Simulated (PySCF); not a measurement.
**propyl acetate (C5H10O2): NMR shifts in gas and solvents**

Aim: compute the NMR shifts of propyl acetate (C5H10O2) (`CCCOC(C)=O`), and see what a dielectric continuum does where one was used.

Programs: PySCF 2.14.0, with density-fitted response routines of our own. Each step states its level of theory. These are calculated values for one molecule, in the gas phase or a continuum, unless marked as measured. Atoms count from 0, in the outputs and in this text.

**The experiment to reproduce.**

Pretsch, Buehlmann, Badertscher, Structure Determination of Organic Compounds, 4th ed. (2009) reports, for a solution: 13C shift of C2 against TMS 66.2 ppm; 13C shift of C1 against TMS 22.4 ppm; 13C shift of C0 against TMS 10.5 ppm; 1H shift of H12, H13 against TMS 4.02 ppm; 1H shift of H10, H11 against TMS 1.65 ppm; 1H shift of H7, H8, H9 against TMS 0.95 ppm.

How close the calculation comes is told below.

**1. The starting structure**

17 atoms, charge 0, multiplicity 1; geometry from: GFN2-xTB. The atoms were then displaced at random by about 0.01 Å, so the start is not that level's minimum.

Bonds of the start (Å): C0–C1 1.49, C1–C2 1.52, C2–O3 1.48, O3–C4 1.32, C4–C5 1.51, C4–O6 1.19, C0–H7 1.12, C0–H8 1.07, C0–H9 1.11, C1–H10 1.10, C1–H11 1.09, C2–H12 1.10, C2–H13 1.09, C5–H14 1.09, C5–H15 1.10, C5–H16 1.08.

**2. Optimising the geometry at PBE0-D3(BJ)/def2-TZVP**

Job settings and geometry (Å):

```
{"job": {"xc": "PBE0", "basis": "def2-TZVP", "d3": "d3bj", "grid": 2, "shake": 0.01, "kind": "geom"}, "charge": 0, "multiplicity": 1}
C     -2.731170    -0.380050     0.001720
C     -1.273260    -0.645580     0.179180
C     -0.523040     0.622520     0.552120
O      0.914450     0.357230     0.779620
C      1.679120     0.324890    -0.298950
C      3.101510     0.054370     0.114850
O      1.317910     0.529670    -1.412960
H     -2.888310     0.383160    -0.796840
H     -3.279820    -1.260570    -0.253470
H     -3.187120     0.031520     0.926660
H     -1.133470    -1.392300     0.972820
H     -0.844070    -1.033480    -0.740490
H     -0.898390     1.045740     1.494350
H     -0.615630     1.375650    -0.226630
H      3.670770    -0.286870    -0.747110
H      3.544450     0.978510     0.516890
H      3.129550    -0.692570     0.896800
```

Command:

```bash
$ OMP_NUM_THREADS=2 python probes_run.py task.json out
```

The driver reads the jobs from task.json and runs them one after another.

The program printed:

```text
step   0  E = -346.76123186  max force = 0.036971
step   1  E = -346.76447597  max force = 0.005878
step   2  E = -346.76445602  max force = 0.005147
step   3  E = -346.76480080  max force = 0.001225
step   4  E = -346.76484136  max force = 0.000695
step   5  E = -346.76486732  max force = 0.000449
step   6  E = -346.76490048  max force = 0.000552
step   7  E = -346.76490561  max force = 0.000400
optimisation converged
```

Wall time 10 min (2 threads of AMD EPYC, shared host); peak memory 1.6 GiB.

Relaxation path:

| step | energy from step 0 (eV) | largest force component (eV/Å) |
| --- | --- | --- |
| 0 | 0.0000 | 1.9011 |
| 1 | -0.0883 | 0.3023 |
| 2 | -0.0877 | 0.2647 |
| 3 | -0.0971 | 0.0630 |
| 4 | -0.0982 | 0.0357 |
| 5 | -0.0989 | 0.0231 |
| 6 | -0.0998 | 0.0284 |
| 7 | -0.1000 | 0.0206 |

Close pairs (by a distance rule), those that changed most:

| bond | before (Å) | after (Å) | change (Å) |
| --- | --- | --- | --- |
| C2–O3 | 1.479 | 1.431 | -0.048 |
| C0–C1 | 1.492 | 1.519 | +0.026 |
| C0–H8 | 1.068 | 1.091 | +0.023 |
| C0–H7 | 1.116 | 1.093 | -0.023 |
| O3–C4 | 1.323 | 1.340 | +0.018 |
| C0–H9 | 1.110 | 1.094 | -0.017 |
| C4–O6 | 1.189 | 1.202 | +0.013 |
| C5–H15 | 1.101 | 1.093 | -0.008 |

The end geometry stands in the next job.

| at the end point | value |
| --- | --- |
| point group (found at 0.08 Å tolerance) | C1 |
| rotational constants (GHz, main isotopes) | 6.933, 1.312, 1.214 |
| dipole moment (D) | 1.82 |

**3. Nuclear shieldings: PBE0/pcSseg-2**

Job settings and geometry (Å):

```
{"job": {"kind": "nmr", "xc": "PBE0", "basis": "pcSseg-2"}, "charge": 0, "multiplicity": 1}
C     -2.761090    -0.162349    -0.004622
C     -1.308377    -0.543052     0.222315
C     -0.461606     0.675531     0.514016
O      0.900758     0.327738     0.780932
C      1.697430     0.176046    -0.286305
C      3.094848    -0.165729     0.132003
O      1.330908     0.317085    -1.422469
H     -2.865238     0.499446    -0.868146
H     -3.375081    -1.045882    -0.187499
H     -3.177739     0.356017     0.863768
H     -1.224228    -1.242056     1.060173
H     -0.907813    -1.045377    -0.661765
H     -0.803564     1.180395     1.419506
H     -0.494332     1.377713    -0.321926
H      3.652996    -0.527849    -0.727828
H      3.578506     0.733669     0.520578
H      3.089589    -0.907910     0.930195
```

Level: GIAO PBE0/pcSseg-2 NMR shielding, non-relativistic, gas phase.

The program printed:

```text
coarse grid: 13808 points
cycle   1  E = -346.5973719880  dE =  8.822e-01  |g| = 9.189e-01  |ddm| = 2.614e+00
cycle   2  E = -346.2865234129  dE =  3.108e-01  |g| = 1.595e+00  |ddm| = 1.577e+00
cycle   3  E = -346.7424274175  dE = -4.559e-01  |g| = 2.804e-01  |ddm| = 1.193e+00
cycle   4  E = -346.7567559435  dE = -1.433e-02  |g| = 8.283e-02  |ddm| = 1.817e-01
cycle   5  E = -346.7577386136  dE = -9.827e-04  |g| = 2.883e-02  |ddm| = 4.566e-02
cycle   6  E = -346.7579102070  dE = -1.716e-04  |g| = 4.831e-03  |ddm| = 1.746e-02
cycle   7  E = -346.7579147609  dE = -4.554e-06  |g| = 1.192e-03  |ddm| = 3.346e-03
final grid: 132176 points
cycle   8  E = -346.7555667045  dE = -1.237e-04  |g| = 1.270e-02  |ddm| = 7.157e-02
cycle   9  E = -346.7555316695  dE =  3.503e-05  |g| = 1.883e-02  |ddm| = 1.613e-02
cycle  10  E = -346.7555978017  dE = -6.613e-05  |g| = 2.035e-03  |ddm| = 9.555e-03
cycle  11  E = -346.7555985235  dE = -7.218e-07  |g| = 5.822e-04  |ddm| = 1.321e-03
cycle  12  E = -346.7555985676  dE = -4.407e-08  |g| = 3.099e-04  |ddm| = 4.417e-04
cycle  13  E = -346.7555985856  dE = -1.806e-08  |g| = 4.229e-05  |ddm| = 1.892e-04
cycle  14  E = -346.7555985860  dE = -3.673e-10  |g| = 1.113e-05  |ddm| = 3.480e-05
converged SCF energy = -346.7555985860

GIAO shielding tensors (ppm)
atom      isotropic    diamagn.    paramagn.     s11        s22        s33       span
  0 C      174.717     237.488     -62.772    167.357    168.387    188.405     21.048
  1 C      160.216     246.648     -86.432    141.522    165.995    173.131     31.609
  2 C      115.450     243.576    -128.126     71.843    113.641    160.867     89.024
  3 O      111.914     394.167    -282.254    -61.361    185.198    211.904    273.265
  4 C        5.210     253.344    -248.134    -95.739     40.773     70.597    166.336
  5 C      163.551     240.668     -77.117    141.130    155.673    193.850     52.720
  6 O     -100.277     402.698    -502.975   -392.370   -212.284    303.823    696.193
  7 H       30.700      29.267       1.434     26.229     28.997     36.875     10.646
  8 H       30.399      27.363       3.036     26.029     27.618     37.551     11.522
  9 H       30.896      28.378       2.518     26.638     28.858     37.192     10.554
 10 H       30.172      32.692      -2.520     25.427     29.842     35.247      9.821
 11 H       29.631      34.132      -4.500     24.692     30.402     33.801      9.109
 12 H       28.157      31.793      -3.636     23.230     29.321     31.922      8.691
 13 H       26.945      33.666      -6.721     23.176     28.396     29.264      6.088
 14 H       29.768      27.714       2.054     25.814     28.428     35.062      9.248
 15 H       29.430      27.541       1.889     26.258     27.926     34.105      7.847
 16 H       29.535      29.413       0.122     25.587     29.209     33.809      8.222
```

Wall time 2.5 min (2 threads of AMD EPYC, shared host); peak memory 2.6 GiB.

Shifts follow as δ = σ(reference) − σ, with reference shieldings (ppm) from runs at the same level and on the same kind of geometry: 1H TMS 31.52, 13C TMS 186.0, 17O H2O 329.5. The references are single molecules in the gas phase, so shifts against H2O, NH3, PH3, H3PO4 or CFCl3 are not on the usual liquid scales and can be off by tens of ppm. Atoms listed in one row are averaged.

| atoms | environment | σ (ppm) | δ (ppm) | measured |
| --- | --- | --- | --- | --- |
| C4 | ester carbonyl carbon | 5.2 | 180.8 | – |
| C2 | sp3 CH2 bonded to O | 115.5 | 70.6 | 66.2 |
| C1 | sp3 CH2 | 160.2 | 25.8 | 22.4 |
| C5 | methyl carbon α to a carbonyl | 163.6 | 22.5 | – |
| C0 | methyl carbon | 174.7 | 11.3 | 10.5 |
| H12, H13 | hydrogen on an sp3 CH2 bonded to O | 27.55 | 3.97 | 4.02 |
| H14, H15, H16 | hydrogen on a methyl carbon α to a carbonyl | 29.58 | 1.95 | – |
| H10, H11 | hydrogen on an sp3 CH2 | 29.90 | 1.62 | 1.65 |
| H7, H8, H9 | hydrogen on a methyl carbon | 30.67 | 0.86 | 0.95 |
| O6 | ester carbonyl oxygen | -100.3 | 429.8 | – |
| O3 | ester alkoxy oxygen | 111.9 | 217.6 | – |

Measured values: solution, not stated per compound (mostly CDCl3 or CCl4); Pretsch, Buehlmann, Badertscher, Structure Determination of Organic Compounds, 4th ed. (2009), against TMS.

The run also stored atomic charges by several schemes (e):

| atoms | Mulliken | IAO | Hirshfeld | ESP fit |
| --- | --- | --- | --- | --- |
| C0 | -0.08 | -0.43 | -0.12 | -0.45 |
| C1 | -0.03 | -0.27 | -0.08 | 0.16 |
| C2 | 0.18 | -0.06 | 0.00 | 0.11 |
| O3 | -0.38 | -0.36 | -0.11 | -0.45 |
| C4 | 0.44 | 0.54 | 0.21 | 0.82 |
| C5 | -0.06 | -0.49 | -0.13 | -0.72 |
| O6 | -0.43 | -0.48 | -0.26 | -0.55 |

Mayer bond orders: C0–C1 0.96, C1–C2 0.98, C2–O3 0.82, O3–C4 1.13, C4–C5 0.97, C4–O6 1.95.

**4. NMR shieldings: KT3/pcSseg-2**

The job, as its differences from that of step 3:

```diff
@@ -1,2 +1,2 @@
-{"job": {"kind": "nmr", "xc": "PBE0", "basis": "pcSseg-2"}, "charge": 0, "multiplicity": 1}
+{"job": {"kind": "nmr", "xc": "KT3", "basis": "pcSseg-2", "pop": false}, "charge": 0, "multiplicity": 1}
 C     -2.761090    -0.162349    -0.004622
```

Method: GIAO KT3/pcSseg-2 NMR shielding, non-relativistic, gas phase.

The program printed:

```text
coarse grid: 13808 points
cycle   1  E = -352.0641052907  dE =  7.567e-01  |g| = 1.104e+00  |ddm| = 2.581e+00
cycle   2  E = -351.1510902776  dE =  9.130e-01  |g| = 2.315e+00  |ddm| = 4.648e+00
cycle   3  E = -352.2356927173  dE = -1.085e+00  |g| = 5.736e-01  |ddm| = 4.380e+00
cycle   4  E = -352.3006399973  dE = -6.495e-02  |g| = 1.764e-01  |ddm| = 4.266e-01
cycle   5  E = -352.3047243513  dE = -4.084e-03  |g| = 8.473e-02  |ddm| = 1.271e-01
cycle   6  E = -352.3062578997  dE = -1.534e-03  |g| = 1.344e-02  |ddm| = 5.306e-02
cycle   7  E = -352.3062964701  dE = -3.857e-05  |g| = 3.548e-03  |ddm| = 1.142e-02
cycle   8  E = -352.3062990608  dE = -2.591e-06  |g| = 1.428e-03  |ddm| = 3.778e-03
final grid: 132176 points
cycle   9  E = -352.3242116587  dE = -5.623e-04  |g| = 1.426e-02  |ddm| = 1.767e-01
cycle  10  E = -352.3241182750  dE =  9.338e-05  |g| = 2.680e-02  |ddm| = 2.359e-02
cycle  11  E = -352.3242450214  dE = -1.267e-04  |g| = 1.980e-03  |ddm| = 1.600e-02
cycle  12  E = -352.3242455977  dE = -5.764e-07  |g| = 1.087e-03  |ddm| = 1.871e-03
cycle  13  E = -352.3242458028  dE = -2.051e-07  |g| = 5.241e-04  |ddm| = 8.280e-04
cycle  14  E = -352.3242458487  dE = -4.587e-08  |g| = 1.716e-04  |ddm| = 3.796e-04
cycle  15  E = -352.3242458548  dE = -6.183e-09  |g| = 2.479e-05  |ddm| = 1.364e-04
cycle  16  E = -352.3242458550  dE = -1.500e-10  |g| = 6.321e-06  |ddm| = 2.493e-05
converged SCF energy = -352.3242458550

GIAO shielding tensors (ppm)
atom      isotropic    diamagn.    paramagn.     s11        s22        s33       span
  0 C      171.150     237.689     -66.539    163.321    164.226    185.903     22.582
  1 C      155.867     247.316     -91.449    137.224    161.408    168.970     31.746
  2 C      112.995     243.924    -130.929     69.465    112.347    157.175     87.710
  3 O      105.741     394.381    -288.640    -54.482    172.296    199.409    253.891
  4 C       14.948     253.750    -238.801    -76.188     52.555     68.477    144.665
  5 C      162.153     240.847     -78.694    139.752    155.874    190.832     51.080
  6 O      -73.656     403.183    -476.839   -333.476   -178.525    291.033    624.509
  7 H       30.786      29.698       1.087     26.556     29.169     36.632     10.076
  8 H       30.468      26.841       3.627     26.319     27.860     37.224     10.905
  9 H       30.980      28.316       2.663     26.983     29.020     36.936      9.952
 10 H       30.248      32.850      -2.602     25.771     30.035     34.937      9.166
 11 H       29.674      34.796      -5.121     24.951     30.543     33.528      8.577
 12 H       28.279      31.771      -3.492     23.527     29.473     31.836      8.309
 13 H       26.973      33.979      -7.007     23.332     28.324     29.262      5.930
 14 H       29.931      27.548       2.384     26.178     28.658     34.957      8.779
 15 H       29.511      27.434       2.076     26.397     28.147     33.988      7.591
 16 H       29.626      29.904      -0.278     25.745     29.346     33.786      8.040
```

Wall time 2.7 min (2 threads of AMD EPYC, shared host); peak memory 1.9 GiB.

This run: δ C4 168.3, C2 70.2, C1 27.4, C5 21.1, H12 4.00, H14 1.94 ppm (means over like atoms).

**5. Nuclear shieldings: wB97X-D/pcSseg-2**

The job, as its differences from that of step 4:

```diff
@@ -1,2 +1,2 @@
-{"job": {"kind": "nmr", "xc": "KT3", "basis": "pcSseg-2", "pop": false}, "charge": 0, "multiplicity": 1}
+{"job": {"kind": "nmr", "xc": "wB97X-D", "basis": "pcSseg-2", "pop": false}, "charge": 0, "multiplicity": 1}
 C     -2.761090    -0.162349    -0.004622
```

With the program's defaults for keys left out, this is: GIAO wB97X-D/pcSseg-2 NMR shielding, non-relativistic, gas phase.

The program printed:

```text
coarse grid: 13808 points
cycle   1  E = -346.8738442370  dE =  1.099e+00  |g| = 9.675e-01  |ddm| = 2.613e+00
cycle   2  E = -346.7601255001  dE =  1.137e-01  |g| = 1.312e+00  |ddm| = 1.141e+00
cycle   3  E = -347.0444918466  dE = -2.844e-01  |g| = 1.494e-01  |ddm| = 7.032e-01
cycle   4  E = -347.0477329623  dE = -3.241e-03  |g| = 7.068e-02  |ddm| = 9.118e-02
cycle   5  E = -347.0485407289  dE = -8.078e-04  |g| = 1.410e-02  |ddm| = 3.860e-02
cycle   6  E = -347.0485820055  dE = -4.128e-05  |g| = 3.969e-03  |ddm| = 1.253e-02
cycle   7  E = -347.0485862824  dE = -4.277e-06  |g| = 9.199e-04  |ddm| = 4.092e-03
final grid: 132176 points
cycle   8  E = -347.0450128101  dE = -2.740e-04  |g| = 5.905e-03  |ddm| = 6.537e-02
cycle   9  E = -347.0450168965  dE = -4.086e-06  |g| = 4.547e-03  |ddm| = 9.301e-03
cycle  10  E = -347.0450209696  dE = -4.073e-06  |g| = 1.215e-03  |ddm| = 2.673e-03
cycle  11  E = -347.0450211426  dE = -1.730e-07  |g| = 7.375e-04  |ddm| = 1.028e-03
cycle  12  E = -347.0450212445  dE = -1.019e-07  |g| = 9.251e-05  |ddm| = 4.299e-04
cycle  13  E = -347.0450212463  dE = -1.839e-09  |g| = 3.834e-05  |ddm| = 1.067e-04
cycle  14  E = -347.0450212466  dE = -3.379e-10  |g| = 1.328e-05  |ddm| = 4.083e-05
converged SCF energy = -347.0450212466

GIAO shielding tensors (ppm)
atom      isotropic    diamagn.    paramagn.     s11        s22        s33       span
  0 C      174.723     236.638     -61.915    167.480    168.568    188.122     20.642
  1 C      160.499     246.107     -85.608    141.837    165.917    173.741     31.905
  2 C      115.721     242.635    -126.914     72.397    113.245    161.521     89.124
  3 O      116.658     393.850    -277.192    -57.563    192.785    214.753    272.316
  4 C        3.790     253.232    -249.442    -98.321     39.120     70.572    168.892
  5 C      163.000     239.197     -76.198    140.303    155.192    193.504     53.202
  6 O     -100.108     401.928    -502.037   -393.597   -213.326    306.598    700.195
  7 H       30.792      29.170       1.622     26.318     29.108     36.951     10.633
  8 H       30.517      27.410       3.107     26.157     27.726     37.668     11.511
  9 H       30.986      28.396       2.590     26.713     28.975     37.269     10.556
 10 H       30.284      32.691      -2.408     25.548     29.954     35.350      9.802
 11 H       29.764      34.030      -4.266     24.855     30.520     33.918      9.064
 12 H       28.269      31.787      -3.517     23.341     29.436     32.031      8.690
 13 H       27.083      33.636      -6.554     23.320     28.512     29.417      6.097
 14 H       29.856      27.674       2.181     25.891     28.523     35.154      9.263
 15 H       29.539      27.474       2.065     26.390     28.027     34.200      7.810
 16 H       29.643      29.228       0.415     25.723     29.319     33.887      8.164
```

Wall time 2.6 min (2 threads of AMD EPYC, shared host); peak memory 2.6 GiB.

This run: δ C4 182.5, C2 70.6, C1 25.8, C5 23.3, H12 3.96, H14 1.95 ppm (means over like atoms).

**6. Nuclear shieldings: B97-2/pcSseg-2**

The job, as its differences from that of step 5:

```diff
@@ -1,2 +1,2 @@
-{"job": {"kind": "nmr", "xc": "wB97X-D", "basis": "pcSseg-2", "pop": false}, "charge": 0, "multiplicity": 1}
+{"job": {"kind": "nmr", "xc": "B97-2", "basis": "pcSseg-2", "pop": false}, "charge": 0, "multiplicity": 1}
 C     -2.761090    -0.162349    -0.004622
```

Level: GIAO B97-2/pcSseg-2 NMR shielding, non-relativistic, gas phase.

The program printed:

```text
coarse grid: 13808 points
cycle   1  E = -346.8584601100  dE =  8.482e-01  |g| = 9.541e-01  |ddm| = 2.616e+00
cycle   2  E = -346.4955289378  dE =  3.629e-01  |g| = 1.682e+00  |ddm| = 1.725e+00
cycle   3  E = -347.0119048105  dE = -5.164e-01  |g| = 3.107e-01  |ddm| = 1.351e+00
cycle   4  E = -347.0298123543  dE = -1.791e-02  |g| = 9.162e-02  |ddm| = 2.041e-01
cycle   5  E = -347.0310221205  dE = -1.210e-03  |g| = 3.217e-02  |ddm| = 5.126e-02
cycle   6  E = -347.0312387361  dE = -2.166e-04  |g| = 5.370e-03  |ddm| = 1.938e-02
cycle   7  E = -347.0312444432  dE = -5.707e-06  |g| = 1.335e-03  |ddm| = 3.798e-03
final grid: 132176 points
cycle   8  E = -347.0313499181  dE = -1.634e-04  |g| = 5.696e-03  |ddm| = 8.165e-02
cycle   9  E = -347.0313439698  dE =  5.948e-06  |g| = 8.065e-03  |ddm| = 8.371e-03
cycle  10  E = -347.0313562831  dE = -1.231e-05  |g| = 7.387e-04  |ddm| = 4.211e-03
cycle  11  E = -347.0313563416  dE = -5.859e-08  |g| = 4.629e-04  |ddm| = 6.547e-04
cycle  12  E = -347.0313563838  dE = -4.215e-08  |g| = 1.268e-04  |ddm| = 2.985e-04
cycle  13  E = -347.0313563863  dE = -2.548e-09  |g| = 4.796e-05  |ddm| = 8.641e-05
cycle  14  E = -347.0313563868  dE = -4.301e-10  |g| = 6.097e-06  |ddm| = 2.858e-05
converged SCF energy = -347.0313563868

GIAO shielding tensors (ppm)
atom      isotropic    diamagn.    paramagn.     s11        s22        s33       span
  0 C      173.438     237.860     -64.422    166.128    167.072    187.113     20.985
  1 C      159.182     247.552     -88.370    140.928    164.507    172.110     31.181
  2 C      115.137     244.229    -129.092     72.166    113.302    159.944     87.778
  3 O      113.827     395.035    -281.207    -56.042    186.167    211.357    267.400
  4 C        7.605     254.397    -246.792    -91.162     43.516     70.461    161.622
  5 C      162.939     241.124     -78.185    140.967    155.499    192.351     51.383
  6 O      -90.765     403.224    -493.990   -373.908   -201.574    303.186    677.094
  7 H       30.796      29.430       1.365     26.408     29.130     36.849     10.441
  8 H       30.504      27.209       3.295     26.221     27.762     37.527     11.306
  9 H       30.988      28.354       2.634     26.809     28.989     37.167     10.358
 10 H       30.277      32.968      -2.691     25.620     29.975     35.237      9.617
 11 H       29.736      34.678      -4.942     24.875     30.522     33.810      8.935
 12 H       28.276      31.967      -3.691     23.392     29.456     31.980      8.588
 13 H       27.057      34.010      -6.953     23.311     28.475     29.384      6.073
 14 H       29.882      27.623       2.259     25.980     28.577     35.090      9.111
 15 H       29.541      27.478       2.063     26.408     28.072     34.144      7.737
 16 H       29.646      29.561       0.085     25.740     29.339     33.860      8.119
```

Run time: 2.3 min. Hardware: 2 threads of AMD EPYC, shared host; peak memory 2.6 GiB.

This run: δ C4 177.8, C2 70.2, C1 26.2, C5 22.4, H12 3.97, H14 1.95 ppm (means over like atoms).

[end of part 1 of 2]
